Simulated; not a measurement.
# Al: symmetry broken, then relaxed and further scans, part 3 of 4

This session takes Al and sets out to disturb the structure and relax it again.

DFT PBE, scalar-relativistic, plane waves, PAW. Earlier steps stand in the parts before.

### Step 9. The undisturbed cell

Contents of input.yaml:

```yaml
crystal:
  lattice:
    - [0.0, -3.2350204435, 3.2350204435]
    - [3.2350204435, -3.2350204435, 0.0]
    - [3.2350204435, 0.0, 3.2350204435]
  atoms:
    - { symbol: Al, position: [0.0, 0.0, 0.0] }
    - { symbol: Al, position: [0.25, 0.25, 0.25] }
    - { symbol: Al, position: [0.5, 0.5, 0.5] }
    - { symbol: Al, position: [0.75, 0.75, 0.75] }
basis:
  ecutwfc: 420
kpoints:
  mp_grid: { grid: [10, 10, 10] }
hamiltonian:
  xc: pbe
scf:
  occupations: { method: gaussian, width: 0.15 }
output:
  forces: true
  stress: true
  eigenvalues: true
  write_density: true
  write_potential: true
  elf: true
  volumetric_format: npy
```

The run is started by

```sh
> dft run input.yaml --threads 1 --pin off --max-ram 2560MiB --backend cpu --events-out ev --progress --plain --runs-dir out
```

Standard output:

```text
Warning: RAYON_NUM_THREADS=1 ignored (pool sized by the plan → 1); use --threads N
Engine: dft, x86_64-unknown-linux-gnu
Pseudopotentials: kind: paw
Pseudopotential: Al, paw, valence charge 3, recommended cutoff 420 eV (normal), Al.paw
Functional definition: PBE
  parameter kappa = 0.804
  parameter beta = 0.06672455060314922
  exchange = pbe_x(kappa = kappa, mu = beta*pi^2/3)
  correlation = pbe_c(beta = beta)
Crystal: 4 atoms, lattice volume = 67.711 Å³
Basis set: ecut = 420 eV, 1363 PW (Γ), exchange–correlation on 64×64×64 points (8 copies of the dense FFT grid, shifted against one another)
Bands: 10, of which v1, the nominal top of the filled ones, is band 6 counted from 1 (5 counted from 0)
Symmetry: 192 space group operations
Space group: Im-3m (ITA 229), of the structure as read, at distance tolerance 4.1e-5 Å
k-points: 47 of 1000
Non-local potential: Al, projectors of the file, l = 0: 2, l = 1: 2, l = 2: 1
PAW form: soft (Blöchl's): semilocal exchange-correlation on the pseudo side does not see the compensation charge
PAW one-centre angular grid: Al, 110 points (default); XC on 64 Gauss nodes
Initial density: superposition of atomic densities (neutral atoms: chi_scale 0, normalization atom), corrected by the library's trained network
Initial wavefunctions: pseudopotential atomic-orbital guess
Functional: x = pbe(κ = 0.804, μ = 0.2195149727645171), c = pbe(β = 0.06672455060314922)
SCF iter   1: F=—  HF=-2149.642786 eV  |F-HF|=—  |Δ(HF+E_count)|=         —  Δρ=5.54e-4  dr2=1.38e-4  ethr=1.77e-3  ⟨swp⟩=5.5  Hψ=3319  notcnv=0
preconditioner: auto → Kerker (q_TF=auto, 2.045 Å⁻¹)  [metal: Δε(μ)=0.067 eV  Ē_g=6.660 eV  σ=0.150 eV  W_gap=0.24  n_scr=14 (ndim 8)  ℏωp=15.6 eV  f_vac=0.000  D(μ)=1.66/eV (n_scr^D=14)]
SCF iter   2: F=—  HF=-2149.642884 eV  |F-HF|=—  |Δ(HF+E_count)|=   9.88e-5  Δρ=3.46e-4  dr2=6.29e-5  ethr=1.15e-6  ⟨swp⟩=2.0  Hψ=1033  notcnv=0
SCF iter   3: F=—  HF=-2149.642975 eV  |F-HF|=—  |Δ(HF+E_count)|=   9.08e-5  Δρ=2.40e-5  dr2=2.17e-7  ethr=5.24e-7  ⟨swp⟩=2.0  Hψ=757  notcnv=0
SCF iter   4: F=—  HF=-2149.642975 eV  |F-HF|=—  |Δ(HF+E_count)|=   1.84e-7  Δρ=1.36e-5  dr2=1.44e-7  ethr=1.81e-9  ⟨swp⟩=2.3  Hψ=744  notcnv=0
iter 5 did not close the SCF: its close was put off for the readings that it lacked (scf_convergence_deferred on its scf_iter line)
SCF iter   5: F=-2149.642975 eV  HF=-2149.642975 eV  |F-HF|=5.64e-9  |Δ(HF+E_count)|=   7.75e-8  Δρ=2.79e-6  dr2=6.14e-9  ethr=1.20e-9  ⟨swp⟩=1.9  Hψ=693  notcnv=0
SCF iter   6: F=-2149.642975 eV  HF=-2149.642975 eV  |F-HF|=5.00e-12  |Δ(HF+E_count)|=   5.00e-9  Δρ=1.56e-7  dr2=6.85e-12  ethr=5.12e-11  ⟨swp⟩=3.9  Hψ=2182  notcnv=0
SCF 1 converged in 6 iterations: F = -2149.642975 eV  dr2 = 6.85e-12
SCF converged after 6 iterations
Free energy (F): -2149.642975 eV
Harris-Foulkes:  -2149.642975 eV  (|F-HF|=5.00e-12)
Internal energy: -2149.624316 eV  (E = F + TS)
E sigma→0 (E₀):  -2149.633645 eV
Entropy (-TS):   -0.018659 eV (-4.665 meV/atom)
Fermi energy:    7.641947 eV
--- Per-component energies (eV) ---
  E_band       = 40.230035
  E_kinetic    = 89.249076
  E_local      = 38.005933  (includes V_loc(G=0)·N_el)
  E_nonlocal   = 41.940607
  E_hartree    = 0.244454
  E_xc         = -158.263936
  E_vxc        = -114.894586  (∫ρ·V_xc dr)
  E_paw        = -1869.220805  (= ΣΔE_a)
  E_vpaw       = -14.559901  (= ΣTr[D̂ρ^β])
  E_aug_tail   = -0.000008  (compensation charges beyond the density's cutoff)
  E_ewald      = -291.579637
  E_smearing   = -0.018659  (= −TS)
  E_closure    = 0.000000  (closes the sum)
  Σ components = -2149.642975   (vs F -2149.642975, Δ=0.00e0)
--- Forces (eV/Å), atoms counted from 1 ---
  atom   1  Al     0.00000000     0.00000000     0.00000000
  atom   2  Al     0.00000000    -0.00000000    -0.00000000
  atom   3  Al     0.00000000     0.00000000     0.00000000
  atom   4  Al     0.00000000     0.00000000    -0.00000000
  max |Σ_I F_I| component: 9.99e-30 eV/Å
--- Stress (GPa, compression-positive) ---
        0.129599       0.000000       0.000000
        0.000000       0.129599       0.000000
        0.000000       0.000000       0.129599
  P = ⅓ Tr σ = 0.1296 GPa (1.296 kbar)
--- Band table (eV; the first three rows and the last of 47) ---
  k-point 0: bands = ["-3.2682", "6.7471", "6.7471", "6.7471", "6.7471", "6.7471", "6.7471", "7.9357", "7.9357", "9.5077"]
  k-point 1: bands = ["-3.1622", "5.0588", "6.1881", "6.1881", "6.9234", "7.5035", "7.5035", "8.4933", "8.7446", "8.7446"]
  k-point 2: bands = ["-2.8444", "3.3659", "5.8264", "5.8264", "6.6010", "7.7766", "7.7766", "8.4239", "8.4571", "8.4571"]
  k-point 46: bands = ["0.7785", "0.7785", "1.4645", "1.4645", "6.8785", "6.8785", "8.8409", "8.8409", "13.1103", "13.1103"]
```

Run time: 2.6 s. Hardware: 1 thread of Intel Xeon Platinum 8259CL at 2.50GHz (Skylake/Cascade Lake), shared host; peak memory 0.38 GiB.

Density in a lattice plane of the grid's cell (edges 4.58 and 4.58 Å, at 0.000 of the third edge), which holds Al.

Ten even steps from ' ' (0.07 e/Å³) to '@' (0.21 e/Å³):
```
      ::**%%@@%%##****************##%%@@@@**--..
::....--**%%@@%%%%##**************####%%@@@@##==
**====++##@@@@@@%%########%%%%%%######%%%%@@@@%%
@@%%%%%%%%@@@@%%%%####%%%%%%@@@@%%%%%%%%%%%%@@@@
%%@@@@@@@@@@%%%%######%%%%@@@@@@@@@@%%%%######%%
##%%%%@@@@%%%%####**####%%@@@@@@@@@@@@%%%%##**##
****####%%%%####******####%%@@@@@@@@@@@@%%##****
******##########**********##%%@@@@@@@@@@%%##****
++****####%%%%####****++****##%%@@@@@@@@%%##****
++****##%%%%%%%%%%##****++****##%%%%%%%%%%##****
++****##%%@@@@@@@@%%##****++****####%%%%####****
******##%%@@@@@@@@@@%%##**********##########****
******##%%@@@@@@@@@@@@%%####******####%%%%####**
####**##%%%%@@@@@@@@@@@@%%####**####%%%%@@@@%%%%
%%%%######%%%%@@@@@@@@@@%%%%######%%%%@@@@@@@@@@
@@@@@@%%%%%%%%%%%%@@@@%%%%%%####%%%%@@@@%%%%%%%%
**%%@@@@%%%%######%%%%%%########%%@@@@@@##++====
::==##@@@@%%####**************##%%%%@@%%**--....
  ..--**@@@@%%##****************##%%@@%%**::    
    ..==##@@%%##****++++++++++****##%%@@##==..  
```
Columns run along the first of these edges and rows up along the second, over one cell in 24 and 20 even steps from the bottom left corner. Atoms in the plane (fractional): Al at (0.00, 0.00).

ELF in the same plane.

Ten even steps from '0' (0.05) to '9' (0.62):
```
330038998766666677898400
000037998877777777899851
322258999888888888889996
876789999888999999888999
999999998888999999998889
889999887778999999998877
778898877677899999998776
667888877666789999998876
667788887766678999998876
667789998776667789998776
667889999987666778888776
667889999998766677888876
767789999999877677889887
877889999999987778899998
998889999999988889999999
899988899999988899998767
369998888888888899985222
015899877777777889973000
300489877666666789983003
530169987666666678996103
```
Columns run along the first of these edges and rows up along the second, over one cell in 24 and 20 even steps from the bottom left corner. Atoms in the plane (fractional): Al at (0.00, 0.00).

Both are smooth fields of the valence electrons: close to the nuclei they are not physical.

Outside the cores ELF peaks at 0.66 on the Al–Al line, 1.1 Å from Al.

The cell is repeated 4 times, 4 atoms in all. Reference values: F = -2149.6430 eV; pressure 0.13 GPa; largest force 0.000 eV/Å; gap on the mesh none (metal).

### Step 10. Variant: ecutwfc 14.7 Ry

Edit input.yaml of step 9 so:

```diff
@@ -11,3 +11,3 @@
 basis:
-  ecutwfc: 420
+  ecutwfc: "14.7 Ry"
 kpoints:
@@ -20,7 +20,3 @@
   forces: true
+  eigenvalues: true
   stress: true
-  eigenvalues: true
-  write_density: true
-  write_potential: true
-  elf: true
-  volumetric_format: npy
```

The run is started by

```sh
> dft run input.yaml --threads 1 --pin off --max-ram 2560MiB --backend cpu --events-out ev --progress --plain --runs-dir out
```

Standard output, cut to the lines that bear on the results:

```text
Warning: basis.ecutwfc = 200.00368890801178 eV is below the records' recommended 420 eV, and the density's cutoff is lower with it unless basis.ecutrho_ratio is high enough to keep the records' density cutoff: compare with a run at a higher cutoff
Warning: RAYON_NUM_THREADS=1 ignored (pool sized by the plan → 1); use --threads N
[...]
[... 3 set-up lines as earlier in the session ...]
[...]
Crystal: 4 atoms, lattice volume = 67.711 Å³
[...]
--- Forces (eV/Å), atoms counted from 1 ---
  atom   1  Al     0.00000000     0.00000000     0.00000000
  atom   2  Al    -0.00000000    -0.00000000     0.00000000
  atom   3  Al     0.00000000     0.00000000     0.00000000
  atom   4  Al    -0.00000000     0.00000000     0.00000000
[...]
--- Stress (GPa, compression-positive) ---
        2.439265      -0.000000       0.000000
       -0.000000       2.439265       0.000000
       -0.000000       0.000000       2.439265
  P = ⅓ Tr σ = 2.4393 GPa (24.393 kbar)
--- Band table (eV; the first three rows and the last of 47) ---
  k-point 0: bands = ["-3.2588", "6.9212", "6.9212", "6.9212", "6.9212", "6.9212", "6.9212", "7.9519", "7.9519", "9.6975"]
[...]
```

Run time: 0.81 s. Hardware: 1 thread of Intel Xeon Platinum 8259CL at 2.50GHz (Skylake/Cascade Lake), shared host; peak memory 0.32 GiB.

| run | ending | energy change | pressure (GPa) | gap (eV) | force (eV/Å) | cycles | time |
| --- | --- | --- | --- | --- | --- | --- | --- |
| step 9 | converged | 0 | 0.1 | 0.00 | 0.00 | 6 | 2.6 s |
| variant | converged | +246.8 meV/atom | 2.4 | 0.00 | 0.00 | 6 | 0.81 s |

Changing the cutoff moves the energy by +246.8 meV/atom, and the pressure goes from 0.1 to 2.4 GPa. The lower cutoff gives the higher energy: the smaller basis describes the state less well. The log warns that the cutoff is under what these potentials recommend, so the shift is basis error. The variant is not converged in its settings.

### Step 11. Breaking the symmetry

All atoms moved at random, sigma 0.15 Å a component. Displacements in the unstrained cell, with the mean shift removed:

| atom | ux (Å) | uy (Å) | uz (Å) |
| --- | --- | --- | --- |
| Al1 | -0.028 | 0.021 | -0.092 |
| Al2 | 0.066 | 0.162 | -0.127 |
| Al3 | 0.066 | -0.352 | -0.053 |
| Al4 | -0.104 | 0.170 | 0.272 |

### Step 12. Single point of the disturbed structure

Contents of input.yaml:

```yaml
crystal:
  lattice:
    - [0.0, -3.2350204435, 3.2350204435]
    - [3.2350204435, -3.2350204435, 0.0]
    - [3.2350204435, 0.0, 3.2350204435]
  atoms:
    - { symbol: Al, position: [-0.0131737268, 0.0066674137, -0.0153085442] }
    - { symbol: Al, position: [0.195203171, 0.254794353, 0.2655283613] }
    - { symbol: Al, position: [0.5360196831, 0.57293132, 0.447565288] }
    - { symbol: Al, position: [0.7819508727, 0.6656069132, 0.8022148949] }
basis:
  ecutwfc: 420
kpoints:
  mp_grid: { grid: [10, 10, 10] }
hamiltonian:
  xc: pbe
scf:
  occupations: { method: gaussian, width: 0.15 }
output:
  forces: true
  stress: true
  eigenvalues: true
```

The run is started by

```sh
> dft run input.yaml --threads 1 --pin off --max-ram 2560MiB --backend cpu --events-out ev --progress --plain --runs-dir out
```

Standard output, cut to the lines that bear on the results:

```text
Warning: RAYON_NUM_THREADS=1 ignored (pool sized by the plan → 1); use --threads N
[...]
[... 3 set-up lines as earlier in the session ...]
[...]
Crystal: 4 atoms, lattice volume = 67.711 Å³
Basis set: ecut = 420 eV, 1363 PW (Γ), exchange–correlation on 64×64×64 points (8 copies of the dense FFT grid, shifted against one another)
[...]
  atom   3  Al     1.05483106     1.69766467     0.10184595
  atom   4  Al    -0.08380578    -1.35914086    -1.25735338
[...]
--- Stress (GPa, compression-positive) ---
        8.323472      -0.574205      -1.153380
       -0.574205       3.112847       2.413677
       -1.153380       2.413677       6.541269
  P = ⅓ Tr σ = 5.9925 GPa (59.925 kbar)
--- Band table (eV; the first three rows and the last of 504) ---
  k-point 0: bands = ["-3.4014", "5.6719", "5.7654", "6.3174", "6.6889", "7.2058", "7.4192", "7.8768", "7.9845", "9.5410"]
[...]
```

Wall time 29 s (1 thread of Intel Xeon Platinum 8259CL at 2.50GHz (Skylake/Cascade Lake), shared host); peak memory 0.75 GiB.

[end of part 3 of 4]
